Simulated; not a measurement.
# CHBGe+ (doublet): trial inputs and their diagnosis

3 inputs are run for CHBGe+ (doublet) as typed; the log has to tell whether the result can be used and what must change.

Computed with an electronic-structure code, Gaussian basis. Level: the settings change from run to run.

19 further runs of the same task are left out: 9 that didn't finish, 10 set aside as unsound or not needed.

## 1. What is computed

The geometry is a PBE0/def2-TZVP stationary point (not a proven minimum) of the parent state, kept for this charge and spin. No spin-orbit coupling is included. 

4 atoms, charge 1, spin multiplicity 2.

Atoms are counted from 1 here; the program's logs count them from 0.

Bond lengths: B1–Ge2 1.925 Å, B1–C3 1.361 Å, Ge2–C3 2.107 Å, C3–H4 1.076 Å. Angles: Ge2–B1–C3 77.7°, B1–Ge2–C3 39.1°, B1–C3–Ge2 63.2°, B1–C3–H4 171.1°, Ge2–C3–H4 125.7°.

Coordinates:

```xyz
4
charge 1, multiplicity 2
B     0.0000   -0.9221   -1.1855
Ge    0.0000    0.0575    0.4720
C     0.0000    0.3710   -1.6114
H     0.0000    1.3288   -2.1019
```

## 2. Attempt 1

Contents of in.yaml:

```yaml
crystal:
  periodic: [false, false, false]
  atoms:
    - {symbol: B, position_ang: [0.000000, -0.922053, -1.185524]}
    - {symbol: Ge, position_ang: [0.000000, 0.057455, 0.472045]}
    - {symbol: C, position_ang: [0.000000, 0.370957, -1.611405]}
    - {symbol: H, position_ang: [0.000000, 1.328811, -2.101887]}
basis:
  gaussian: {orbitals: cc-pVDZ}
total_charge: 1
magnetization: {spin_polarized: true, initial_magnetization: 2}
hamiltonian: {pseudopotentials: {relativity: scalar}}
correlation: {method: bccd_t, electrons: outside_noble_gas}
```

Run with:

```
dft run in.yaml --threads 1 --pin off --events-out ev --progress --plain --max-ram 2393MiB
```

The program printed:

```text
Error: a molecule whose nuclei and cores have a total charge of 44 cannot have a net charge of 1 together with 2 unpaired electrons
```

Wall time 0.03 s (1 thread of Intel Xeon at 2.50GHz, shared host).

What is wrong: The run was refused. The number of unpaired electrons doesn't fit the electron count. Fix: make charge and initial_magnetization agree.

## 3. Attempt 2

Contents of in.yaml:

```yaml
crystal:
  periodic: [false, false, false]
  atoms:
    - {symbol: B, position_ang: [0.000000, -0.922053, -1.185524]}
    - {symbol: Ge, position_ang: [0.000000, 0.057455, 0.472045]}
    - {symbol: C, position_ang: [0.000000, 0.370957, -1.611405]}
    - {symbol: H, position_ang: [0.000000, 1.328811, -2.101887]}
basis:
  gaussian: {orbitals: STO-3G}
total_charge: 1
magnetization: {spin_polarized: false, initial_magnetization: 1}
correlation: {method: fic_mrcisd_q, electrons: outside_noble_gas, active_space: {window: {electrons: 3, orbitals: 3}, states: [{multiplicity: 2, irrep: 12, weights: [1]}]}}
```

The command is unchanged.

The program printed:

```text
Functional definition: HF
  name "HF"
  cite "Fock, Z. Phys. 61, 126 (1930) doi:10.1007/BF01340294"
  parent pbe
  exchange = exact_x
  correlation = 0
the irreps are read with x along [0.000, 1.000, 0.000], y along [0.000, 0.000, 1.000] and z along [1.000, 0.000, 0.000] of the geometry given
430 factors; integrals over basis functions are off by at most 4.9e-8 eV
mean field evaluation 1: about -57512.7839 eV, gradient 2.7e1 eV
mean field evaluation 2: about -57512.8038 eV, gradient 2.7e1 eV
mean field evaluation 4: about -57516.4439 eV, gradient 3.0e0 eV
mean field evaluation 8: about -57516.6659 eV, gradient 2.0e-1 eV
mean field evaluation 16: about -57514.9602 eV, gradient 1.8e1 eV
mean field evaluation 32: about -57516.6457 eV, gradient 1.2e-4 eV
mean field evaluation 64: about -57516.6686 eV, gradient 1.1e-2 eV
mean field evaluation 96: about -57516.0349 eV, gradient 7.4e0 eV
mean field evaluation 128: about -57516.6559 eV, gradient 8.5e-2 eV
mean field -57516.69785865 eV, -2113.6996600872 hartree, gradient 1.1e-6 eV, S^2 0.750000; 11 other end points of the search recorded, 0 dependent functions left out
reference -57516.69785865 eV, -2113.6996600872 hartree; 22, 21 occupied and 7, 8 virtual orbitals, 430 factors
Error: the irrep 12 is not accepted for these orbitals, which take A', A'', or 1 to 2
```

Run time: 4.9 s. Hardware: 1 thread of Intel Xeon at 2.50GHz, shared host.

What is wrong: The run stopped with an error. The symmetry label isn't in the molecule's group. Fix: name an irrep that the log lists.

## 4. Attempt 3

Contents of in.yaml:

```yaml
crystal:
  periodic: [false, false, false]
  atoms:
    - {symbol: B, position_ang: [0.000000, -0.922053, -1.185524]}
    - {symbol: Ge, position_ang: [0.000000, 0.057455, 0.472045]}
    - {symbol: C, position_ang: [0.000000, 0.370957, -1.611405]}
    - {symbol: H, position_ang: [0.000000, 1.328811, -2.101887]}
basis:
  gaussian: {orbitals: aug-cc-pVTZ}
total_charge: 1
magnetization: {spin_polarized: false, initial_magnetization: 1}
correlation: {method: ccsdtq, electrons: all}
output: {forces: true}
```

The command is unchanged.

The program printed:

```text
Functional definition: HF
  name "HF"
  cite "Fock, Z. Phys. 61, 126 (1930) doi:10.1007/BF01340294"
  parent pbe
  exchange = exact_x
  correlation = 0
1974 factors; integrals over basis functions are off by at most 2.6e-7 eV
mean field evaluation 1: about -58171.1575 eV, gradient 5.6e1 eV
mean field evaluation 2: about -58171.1616 eV, gradient 5.6e1 eV
mean field evaluation 4: about -58180.7439 eV, gradient 8.3e0 eV
mean field evaluation 8: about -58181.0937 eV, gradient 5.5e-1 eV
mean field evaluation 16: about -58181.1116 eV, gradient 1.9e-1 eV
mean field evaluation 32: about -58181.0026 eV, gradient 3.2e0 eV
mean field evaluation 64: about -58181.0861 eV, gradient 6.6e-1 eV
Error: SIGTERM received: run cancelled behind 66 evaluations of the mean field
```

It took 79 s on 1 thread of Intel Xeon at 2.50GHz, shared host.

What is wrong: The run was cut at its time limit. The job is too large for the time given. Cure: a smaller basis or space, or a lower level; a longer limit helps only where the log shows it near its end.

## 5. Summary

```csv
attempt,level,ended,cause,time
1,BCCD(T) on UHF/cc-pVDZ,refused,the number of unpaired electrons doesn't fit the electron count,0.03 s
2,"MRCISD+Q(3,3)/STO-3G",stopped by an error,the symmetry label isn't in the molecule's group,4.9 s
3,CCSDTQ on ROHF/aug-cc-pVTZ,cut at its time limit,the job is too large for the time given,79 s
```

1 refused, 1 stopped by an error, 1 cut at its time limit.
